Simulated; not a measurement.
**C3N3Si radical: single points with varied inputs**

Aim: run C3N3Si radical under a spread of inputs, and see what each costs and gives.

Program: an electronic-structure code, Gaussian basis. Level of theory: the settings change from run to run. These are calculated values, not measurements.

### 1 The molecule

The geometry comes from an earlier relaxation with PBE0-D4 in a triple-zeta def2 set; it is a stationary point, not always the lowest conformer.

SMILES `N#C[Si](C#N)C#N`, 7 atoms, charge 0, spin multiplicity 2.

Atoms are counted from 1 here; the program's logs count them from 0.

Bond lengths: N1–C2 1.154 Å, C2–Si3 1.814 Å, Si3–C4 1.814 Å, Si3–C6 1.814 Å, C4–N5 1.154 Å, C6–N7 1.154 Å. Angles: N1–C2–Si3 174.7°, C2–Si3–C4 111.2°, C2–Si3–C6 111.2°, C4–Si3–C6 111.1°, Si3–C4–N5 174.7°, Si3–C6–N7 174.7°.

### 2 B2PLYP/cc-pVTZ

This run has multiplicity 4, atoms shaken by 0.15 Å, the search for lower states set to full.

Contents of in.yaml:

```yaml
crystal:
  periodic: [false, false, false]
  atoms:
    - {symbol: N, position_ang: [1.914254, -2.262947, 0.438693]}
    - {symbol: C, position_ang: [1.314996, -0.834536, 0.241266]}
    - {symbol: Si, position_ang: [0.641505, 0.496885, -0.012508]}
    - {symbol: C, position_ang: [-0.529423, 0.330007, -1.510038]}
    - {symbol: N, position_ang: [-1.398644, 0.319070, -2.741925]}
    - {symbol: C, position_ang: [-0.572273, 1.062078, 1.107861]}
    - {symbol: N, position_ang: [-1.157930, 1.261212, 2.055490]}
basis:
  gaussian: {orbitals: cc-pVTZ}
magnetization: {spin_polarized: true, initial_magnetization: 3}
hamiltonian: {xc: {name: B2PLYP}}
scf: {lower_state_search: full}
output: {forces: true}
```

Command:

```sh
$ dft run in.yaml --threads 4 --pin off --events-out ev --progress --plain --max-ram 10444MiB
```

Standard output:

```text
Functional definition: B2PLYP
  name "B2PLYP"
  cite "Grimme, J. Chem. Phys. 124, 034108 (2006) doi:10.1063/1.2148954"
  cite "Becke, Phys. Rev. A 38, 3098 (1988) doi:10.1103/PhysRevA.38.3098"
  cite "Lee, Yang & Parr, Phys. Rev. B 37, 785 (1988) doi:10.1103/PhysRevB.37.785"
  parameter a = 0.53
  parameter c = 0.27
  exchange = (1 - a)*b88_x + a*exact_x
  correlation = (1 - c)*lyp_c + c*(mp2_os + mp2_ss)
1302 factors; integrals over basis functions are off by at most 8.7e-4 eV
mean field evaluation 1: about -15419.6589 eV, gradient 3.6e1 eV
mean field evaluation 2: about -15419.9448 eV, gradient 3.6e1 eV
mean field evaluation 4: about -15424.7822 eV, gradient 1.9e1 eV
mean field evaluation 8: about -15428.3122 eV, gradient 3.5e0 eV
mean field evaluation 16: about -15429.2377 eV, gradient 2.9e-1 eV
mean field evaluation 32: about -15429.2531 eV, gradient 2.3e-3 eV
mean field evaluation 64: about -15428.4794 eV, gradient 6.1e-1 eV
mean field evaluation 96: about -15429.2530 eV, gradient 3.2e-2 eV
mean field evaluation 128: about -15429.2531 eV, gradient 1.0e-5 eV
mean field evaluation 160: about -15423.6752 eV, gradient 1.1e1 eV
mean field evaluation 192: about -15429.2195 eV, gradient 1.1e0 eV
mean field evaluation 224: about -15428.4871 eV, gradient 1.6e0 eV
mean field evaluation 256: about -15239.8490 eV, gradient 2.0e2 eV
mean field evaluation 288: about -15428.8747 eV, gradient 1.0e0 eV
mean field evaluation 320: about -15428.9350 eV, gradient 6.7e-5 eV
mean field evaluation 352: about -15417.1425 eV, gradient 3.3e1 eV
mean field evaluation 384: about -15427.6086 eV, gradient 6.0e-3 eV
mean field evaluation 416: about -15428.4549 eV, gradient 2.4e0 eV
mean field evaluation 448: about -15427.6080 eV, gradient 3.4e-2 eV
mean field evaluation 480: about -15427.6086 eV, gradient 1.3e-5 eV
mean field evaluation 512: about -15428.3095 eV, gradient 6.4e0 eV
mean field evaluation 544: about -15428.9350 eV, gradient 9.1e-5 eV
mean field evaluation 576: about -15428.9350 eV, gradient 2.0e-2 eV
mean field -15429.25307146 eV, -567.0145920528 hartree, gradient 7.0e-6 eV, S^2 4.922495; 18 other end points of the search recorded, 0 dependent functions left out
11 core orbitals not correlated: weight in the atoms' cores, before any rotation towards them, 1.000 or more for the frozen orbitals, at most 0.000 for the correlated occupied ones
reference -15429.25321402 eV, -567.0145972919 hartree; 17, 14 occupied and 186, 189 virtual orbitals, 1302 factors
second order -33.07807784 eV of doubles, -0.00000000 eV of singles
the calculation of the forces begins
Total energy: -15438.18429504 eV, -567.3428084656 hartree
Atom 0 at     1.914254    -2.262947     0.438693 Å, force    -1.621802     4.709111    -0.675249 eV/Å
Atom 1 at     1.314996    -0.834536     0.241266 Å, force     6.759048   -13.972538     2.514472 eV/Å
Atom 2 at     0.641505     0.496885    -0.012508 Å, force    -5.445246     7.756361    -4.439686 eV/Å
Atom 3 at    -0.529423     0.330007    -1.510038 Å, force    -6.344844     0.301241   -10.138759 eV/Å
Atom 4 at    -1.398644     0.319070    -2.741925 Å, force     7.531233     0.028057    10.535205 eV/Å
Atom 5 at    -0.572273     1.062078     1.107861 Å, force     1.455277     0.309724    -0.875549 eV/Å
Atom 6 at    -1.157930     1.261212     2.055490 Å, force    -2.333666     0.868045     3.079567 eV/Å
Dipole moment:     0.664111     0.188862     0.073565 e Å
```

Run time: 1.7 min. Hardware: 4 threads of Arm Neoverse V1, shared host; peak memory 1.1 GiB.

Largest force 15.724 eV/Å, dipole 3.34 D, ⟨S²⟩ 4.922. The spin excess of 1.17 shows a contaminated determinant.

### 3 B97M-V/cc-pVTZ

Options: the search for lower states set to full.

Contents of in.yaml:

```yaml
crystal:
  periodic: [false, false, false]
  atoms:
    - {symbol: N, position_ang: [1.867202, -2.125942, 0.507832]}
    - {symbol: C, position_ang: [1.247340, -1.179391, 0.283178]}
    - {symbol: Si, position_ang: [0.419132, 0.391811, -0.084178]}
    - {symbol: C, position_ang: [-0.543315, 0.282586, -1.617571]}
    - {symbol: N, position_ang: [-1.091483, 0.289517, -2.632521]}
    - {symbol: C, position_ang: [-0.619940, 0.924084, 1.303762]}
    - {symbol: N, position_ang: [-1.217837, 1.349335, 2.193898]}
basis:
  gaussian: {orbitals: cc-pVTZ}
magnetization: {spin_polarized: true, initial_magnetization: 1}
hamiltonian: {xc: {name: B97M-V}}
scf: {lower_state_search: full}
output: {forces: true}
```

Same command.

Standard output:

```text
Functional definition: B97M-V
  name "B97M-V"
  cite "Mardirossian & Head-Gordon, J. Chem. Phys. 142, 074111 (2015) doi:10.1063/1.4907719"
  cite "Becke, J. Chem. Phys. 107, 8554 (1997) doi:10.1063/1.475007"
  cite "Vydrov & Van Voorhis, J. Chem. Phys. 133, 244103 (2010) doi:10.1063/1.3521275"
  # Of w^i u^j: cxij and so on, Table III.
  parameter cx00 = 1.000
  parameter cx01 = 1.308
  parameter cx02 = 1.901
  parameter cx10 = 0.416
  parameter cx11 = 3.070
  parameter css00 = 1.000
  parameter css02 = -1.855
  parameter css10 = -5.668
  parameter css32 = -20.497
  parameter css42 = -20.364
  parameter cos00 = 1.000
  parameter cos01 = 1.573
  parameter cos03 = -6.298
  parameter cos10 = 2.535
  parameter cos32 = -6.427
  parameter b = 6.0
  parameter c = 0.01
  gx(w, u) = cx00 + cx01*u + cx02*u^2 + (cx10 + cx11*u)*w
  gss(w, u) = css00 + css02*u^2 + css10*w + (css32*w^3 + css42*w^4)*u^2
  gos(w, u) = cos00 + cos01*u + cos03*u^3 + cos10*w + cos32*w^3*u^2
  exchange = spin_sum(e_x_unif_s*gx(b97_w, b97_u_x))
  correlation = spin_sum(e_c_pw_mod_same_spin*gss(b97_w, b97_u_same))
      + integral(e_c_pw_mod_opposite_spin*gos(b97_w_opposite, b97_u_opposite)) + vv10(b, c)
1292 factors; their error is unknown
mean field evaluation 1: about -15443.0893 eV, gradient 5.3e1 eV
mean field evaluation 2: about -15351.9413 eV, gradient 1.4e2 eV
mean field evaluation 4: about -15455.2695 eV, gradient 1.3e1 eV
mean field evaluation 8: about -15455.9644 eV, gradient 1.8e-1 eV
mean field evaluation 16: about -15455.9233 eV, gradient 2.4e-3 eV
mean field evaluation 32: about -15443.4211 eV, gradient 4.4e1 eV
mean field evaluation 64: about -15450.1448 eV, gradient 3.7e1 eV
mean field evaluation 96: about -15455.9646 eV, gradient 6.7e-2 eV
mean field evaluation 128: about -15455.9232 eV, gradient 2.6e-3 eV
mean field -15455.92325009 eV, -567.9947030397 hartree, gradient 3.2e-5 eV, S^2 0.756315; 3 other end points of the search recorded, 0 dependent functions left out
the calculation of the forces begins
reference -15455.92329654 eV, -567.9947047466 hartree; 27, 26 occupied and 187, 188 virtual orbitals, 1292 factors
Total energy: -15455.92329654 eV, -567.9947047466 hartree
Atom 0 at     1.867202    -2.125942     0.507832 Å, force     0.180957    -0.255382     0.060964 eV/Å
Atom 1 at     1.247340    -1.179391     0.283178 Å, force    -0.178194     0.316024    -0.075121 eV/Å
Atom 2 at     0.419132     0.391811    -0.084178 Å, force    -0.097619    -0.095604     0.018483 eV/Å
Atom 3 at    -0.543315     0.282586    -1.617571 Å, force     0.191093     0.014416     0.316293 eV/Å
Atom 4 at    -1.091483     0.289517    -2.632521 Å, force    -0.144129     0.010034    -0.284042 eV/Å
Atom 5 at    -0.619940     0.924084     1.303762 Å, force     0.206131    -0.115799    -0.282734 eV/Å
Atom 6 at    -1.217837     1.349335     2.193898 Å, force    -0.158238     0.126311     0.246156 eV/Å
Dipole moment:     0.301341     0.294590    -0.057127 e Å
```

Run time: 31 s. Hardware: 4 threads of Arm Neoverse V1, shared host; peak memory 0.79 GiB.

Largest force 0.370 eV/Å, dipole 2.04 D, ⟨S²⟩ 0.756.

### 4 r2SCANh/6-31++G**

Set apart from the defaults: D3(BJ) with three-body dispersion.

Edit in.yaml of step 3 so:

```diff
@@ -11,6 +11,4 @@
 basis:
-  gaussian: {orbitals: cc-pVTZ}
+  gaussian: {orbitals: "6-31++G**"}
 magnetization: {spin_polarized: true, initial_magnetization: 1}
-hamiltonian: {xc: {name: B97M-V}}
-scf: {lower_state_search: full}
-output: {forces: true}
+hamiltonian: {xc: {name: r2SCANh}, dispersion: d3bjatm}
```

The command is unchanged.

Standard output:

```text
Functional definition: r2SCANh
  name "r2SCANh"
  cite "Bursch, Neugebauer, Ehlert & Grimme, J. Chem. Phys. 156, 134105 (2022) doi:10.1063/5.0086040"
  cite "Furness, Kaplan, Ning, Perdew & Sun, J. Phys. Chem. Lett. 11, 8208 (2020) doi:10.1021/acs.jpclett.0c02405"
  cite "Furness, Kaplan, Ning, Perdew & Sun, J. Phys. Chem. Lett. 11, 9248 (2020) doi:10.1021/acs.jpclett.0c03077"
  parent r2scan
  parameter a = 0.1
  parameter k0 = 0.174
  parameter k1 = 0.065
  parameter a1 = 4.9479
  exchange = (1 - a)*r2scan_x(k0 = k0, k1 = k1, a1 = a1) + a*exact_x
  correlation = r2scan_c
1371 factors; their error is unknown
mean field evaluation 1: about -15437.4948 eV, gradient 5.0e1 eV
mean field evaluation 2: about -15380.8757 eV, gradient 1.2e2 eV
mean field evaluation 4: about -15449.4909 eV, gradient 8.7e0 eV
mean field evaluation 8: about -15449.8272 eV, gradient 2.1e-1 eV
mean field evaluation 16: about -15449.8156 eV, gradient 1.7e-3 eV
mean field -15449.81555289 eV, -567.7702493077 hartree, gradient 3.0e-5 eV, S^2 0.761315; 0 other end points of the search recorded, 0 dependent functions left out
reference -15449.81559037 eV, -567.7702506851 hartree; 27, 26 occupied and 110, 111 virtual orbitals, 1371 factors
Total energy: -15449.88187566 eV, -567.7726866245 hartree
```

It took 6 s on 4 threads of Arm Neoverse V1, shared host; peak memory 0.55 GiB.

⟨S²⟩ 0.761.

### 5 B97/aug-pcseg-2

Edit in.yaml of step 4 so:

```diff
@@ -11,4 +11,5 @@
 basis:
-  gaussian: {orbitals: "6-31++G**"}
+  gaussian: {orbitals: aug-pcseg-2}
 magnetization: {spin_polarized: true, initial_magnetization: 1}
-hamiltonian: {xc: {name: r2SCANh}, dispersion: d3bjatm}
+hamiltonian: {xc: {name: B97}}
+output: {forces: true}
```

Launched as before.

Standard output:

```text
Functional definition: B97
  name "B97"
  cite "Becke, J. Chem. Phys. 107, 8554 (1997) doi:10.1063/1.475007"
  parameter cx = 0.1943
  parameter cx0 = 0.8094
  parameter cx1 = 0.5073
  parameter cx2 = 0.7481
  parameter css0 = 0.1737
  parameter css1 = 2.3487
  parameter css2 = -2.4868
  parameter cos0 = 0.9454
  parameter cos1 = 0.7471
  parameter cos2 = -4.5961
  exchange = spin_sum(e_x_unif_s*poly(b97_u_x, cx0, cx1, cx2)) + cx*exact_x
  correlation = spin_sum(e_c_pw_same_spin*poly(b97_u_same, css0, css1, css2))
      + integral(e_c_pw_opposite_spin*poly(b97_u_opposite, cos0, cos1, cos2))
1486 factors; their error is unknown
mean field evaluation 1: about -15441.8723 eV, gradient 5.4e1 eV
mean field evaluation 2: about -15371.4444 eV, gradient 1.3e2 eV
mean field evaluation 4: about -15454.6168 eV, gradient 1.0e1 eV
mean field evaluation 8: about -15455.0706 eV, gradient 1.5e-1 eV
mean field evaluation 16: about -15455.0780 eV, gradient 2.9e-3 eV
mean field -15455.07803773 eV, -567.9636420583 hartree, gradient 8.3e-5 eV, S^2 0.755923; 0 other end points of the search recorded, 0 dependent functions left out
the calculation of the forces begins
reference -15455.07808111 eV, -567.9636436526 hartree; 27, 26 occupied and 299, 300 virtual orbitals, 1486 factors
Total energy: -15455.07808111 eV, -567.9636436526 hartree
Atom 0 at     1.867202    -2.125942     0.507832 Å, force     0.280555    -0.415213     0.098752 eV/Å
Atom 1 at     1.247340    -1.179391     0.283178 Å, force    -0.203355     0.296070    -0.071418 eV/Å
Atom 2 at     0.419132     0.391811    -0.084178 Å, force     0.066815     0.065752    -0.012687 eV/Å
Atom 3 at    -0.543315     0.282586    -1.617571 Å, force     0.169586    -0.008594     0.323899 eV/Å
Atom 4 at    -1.091483     0.289517    -2.632521 Å, force    -0.237996     0.008258    -0.451627 eV/Å
Atom 5 at    -0.619940     0.924084     1.303762 Å, force     0.184720    -0.140121    -0.281080 eV/Å
Atom 6 at    -1.217837     1.349335     2.193898 Å, force    -0.260326     0.193848     0.394163 eV/Å
Dipole moment:     0.298058     0.291376    -0.056513 e Å
```

It took 23 s on 4 threads of Arm Neoverse V1, shared host; peak memory 1.5 GiB.

Largest force 0.511 eV/Å, dipole 2.02 D, ⟨S²⟩ 0.756.

### 6 B3LYP/STO-3G

Options: high accuracy.

Edit in.yaml of step 5 so:

```diff
@@ -11,5 +11,6 @@
 basis:
-  gaussian: {orbitals: aug-pcseg-2}
+  gaussian: {orbitals: STO-3G}
 magnetization: {spin_polarized: true, initial_magnetization: 1}
-hamiltonian: {xc: {name: B97}}
+hamiltonian: {xc: {name: B3LYP}}
+accuracy: high
 output: {forces: true}
```

Same command.

Standard output:

```text
Functional definition: B3LYP
  name "B3LYP"
  cite "Stephens, Devlin, Chabalowski & Frisch, J. Phys. Chem. 98, 11623 (1994) doi:10.1021/j100096a001"
  cite "Becke, Phys. Rev. A 38, 3098 (1988) doi:10.1103/PhysRevA.38.3098"
  cite "Lee, Yang & Parr, Phys. Rev. B 37, 785 (1988) doi:10.1103/PhysRevB.37.785"
  cite "Vosko, Wilk & Nusair, Can. J. Phys. 58, 1200 (1980) doi:10.1139/p80-159"
  parameter a0 = 0.2
  parameter ax = 0.72
  parameter ac = 0.81
  exchange = (1 - a0 - ax)*slater_x + ax*b88_x + a0*exact_x
  correlation = (1 - ac)*vwn_rpa_c + ac*lyp_c
781 factors; integrals over basis functions are off by at most 1.7e-8 eV
mean field evaluation 1: about -15257.3390 eV, gradient 4.0e1 eV
mean field evaluation 2: about -15188.2515 eV, gradient 1.2e2 eV
mean field evaluation 4: about -15265.5261 eV, gradient 1.1e1 eV
mean field evaluation 8: about -15265.9997 eV, gradient 8.4e-2 eV
mean field evaluation 16: about -15265.9999 eV, gradient 1.5e-4 eV
mean field -15265.99985068 eV, -561.0151468461 hartree, gradient 2.3e-8 eV, S^2 0.755918; 0 other end points of the search recorded, 0 dependent functions left out
the calculation of the forces begins
reference -15265.99988161 eV, -561.0151479827 hartree; 27, 26 occupied and 12, 13 virtual orbitals, 781 factors
Total energy: -15265.99988161 eV, -561.0151479827 hartree
Atom 0 at     1.867202    -2.125942     0.507832 Å, force     3.465771    -5.381564     1.275688 eV/Å
Atom 1 at     1.247340    -1.179391     0.283178 Å, force    -3.433148     5.178558    -1.231198 eV/Å
Atom 2 at     0.419132     0.391811    -0.084178 Å, force     0.262128     0.257095    -0.049587 eV/Å
Atom 3 at    -0.543315     0.282586    -1.617571 Å, force     2.988590    -0.063939     5.583567 eV/Å
Atom 4 at    -1.091483     0.289517    -2.632521 Å, force    -3.131716     0.004341    -5.726152 eV/Å
Atom 5 at    -0.619940     0.924084     1.303762 Å, force     3.261233    -2.361426    -4.886690 eV/Å
Atom 6 at    -1.217837     1.349335     2.193898 Å, force    -3.412858     2.366936     5.034372 eV/Å
Dipole moment:     0.357407     0.349494    -0.067722 e Å
```

It took 2.2 s on 4 threads of Arm Neoverse V1, shared host.

Largest force 6.527 eV/Å, dipole 2.42 D, ⟨S²⟩ 0.756.

### 7 r2SCAN50/pcseg-2

Set apart from the defaults: multiplicity 4, D3(BJ) with three-body dispersion.

Edit in.yaml of step 6 so:

```diff
@@ -11,6 +11,4 @@
 basis:
-  gaussian: {orbitals: STO-3G}
-magnetization: {spin_polarized: true, initial_magnetization: 1}
-hamiltonian: {xc: {name: B3LYP}}
-accuracy: high
-output: {forces: true}
+  gaussian: {orbitals: pcseg-2}
+magnetization: {spin_polarized: true, initial_magnetization: 3}
+hamiltonian: {xc: {name: r2SCAN50}, dispersion: d3bjatm}
```

Same command.

Standard output:

```text
Functional definition: r2SCAN50
  name "r2SCAN50"
  cite "Bursch, Neugebauer, Ehlert & Grimme, J. Chem. Phys. 156, 134105 (2022) doi:10.1063/5.0086040"
  cite "Furness, Kaplan, Ning, Perdew & Sun, J. Phys. Chem. Lett. 11, 8208 (2020) doi:10.1021/acs.jpclett.0c02405"
  cite "Furness, Kaplan, Ning, Perdew & Sun, J. Phys. Chem. Lett. 11, 9248 (2020) doi:10.1021/acs.jpclett.0c03077"
  parent r2scan
  parameter a = 0.5
  parameter k0 = 0.174
  parameter k1 = 0.065
  parameter a1 = 4.9479
  exchange = (1 - a)*r2scan_x(k0 = k0, k1 = k1, a1 = a1) + a*exact_x
  correlation = r2scan_c
1350 factors; their error is unknown
mean field evaluation 1: about -15435.0515 eV, gradient 4.0e1 eV
mean field evaluation 2: about -15419.3505 eV, gradient 6.8e1 eV
mean field evaluation 4: about -15441.2429 eV, gradient 2.0e1 eV
mean field evaluation 8: about -15444.2530 eV, gradient 4.8e0 eV
mean field evaluation 16: about -15445.2999 eV, gradient 3.0e-1 eV
mean field evaluation 32: about -15445.2076 eV, gradient 4.7e-1 eV
mean field -15445.30027108 eV, -567.6043157615 hartree, gradient 1.4e-5 eV, S^2 3.784162; 4 other end points of the search recorded, 0 dependent functions left out
reference -15445.30027991 eV, -567.6043160861 hartree; 28, 25 occupied and 186, 189 virtual orbitals, 1350 factors
Total energy: -15445.38293973 eV, -567.6073537784 hartree
```

It took 27 s on 4 threads of Arm Neoverse V1, shared host; peak memory 1.1 GiB.

⟨S²⟩ 3.784.

### 8 B3LYP5/def2-SVP

Options: charge +1, multiplicity 1, coordinates scaled by 1.05, density fitting with cc-pVTZ-jkfit.

Contents of in.yaml:

```yaml
crystal:
  periodic: [false, false, false]
  atoms:
    - {symbol: N, position_ang: [1.960562, -2.232240, 0.533224]}
    - {symbol: C, position_ang: [1.309707, -1.238361, 0.297337]}
    - {symbol: Si, position_ang: [0.440089, 0.411402, -0.088387]}
    - {symbol: C, position_ang: [-0.570480, 0.296716, -1.698450]}
    - {symbol: N, position_ang: [-1.146057, 0.303993, -2.764147]}
    - {symbol: C, position_ang: [-0.650937, 0.970289, 1.368950]}
    - {symbol: N, position_ang: [-1.278728, 1.416801, 2.303593]}
basis:
  gaussian: {orbitals: def2-SVP, fitting: {mean_field: cc-pVTZ-jkfit}}
total_charge: 1
hamiltonian: {xc: {name: B3LYP5}}
```

The command is unchanged.

Standard output:

```text
Functional definition: B3LYP5
  name "B3LYP5"
  cite "Stephens, Devlin, Chabalowski & Frisch, J. Phys. Chem. 98, 11623 (1994) doi:10.1021/j100096a001"
  cite "Becke, Phys. Rev. A 38, 3098 (1988) doi:10.1103/PhysRevA.38.3098"
  cite "Lee, Yang & Parr, Phys. Rev. B 37, 785 (1988) doi:10.1103/PhysRevB.37.785"
  cite "Vosko, Wilk & Nusair, Can. J. Phys. 58, 1200 (1980) doi:10.1139/p80-159"
  parameter a0 = 0.2
  parameter ax = 0.72
  parameter ac = 0.81
  exchange = (1 - a0 - ax)*slater_x + ax*b88_x + a0*exact_x
  correlation = (1 - ac)*vwn5_c + ac*lyp_c
595 factors; integrals over basis functions are off by at most 1.9e-1 eV
mean field evaluation 1: about -15414.4336 eV, gradient 7.9e1 eV
mean field evaluation 2: about -15219.1959 eV, gradient 2.7e2 eV
mean field evaluation 4: about -15428.2918 eV, gradient 3.6e1 eV
mean field evaluation 8: about -15431.3222 eV, gradient 6.8e-1 eV
mean field evaluation 16: about -15431.3221 eV, gradient 2.0e-4 eV
mean field -15431.32210883 eV, -567.0906277737 hartree, gradient 3.8e-5 eV, S^2 0.000000; 0 other end points of the search recorded, 0 dependent functions left out
reference -15431.32232457 eV, -567.0906357020 hartree; 26, 26 occupied and 76, 76 virtual orbitals, 595 factors
Total energy: -15431.32232457 eV, -567.0906357020 hartree
```

Run time: 0.75 s. Hardware: 4 threads of Arm Neoverse V1, shared host.

[end of part 1 of 2]
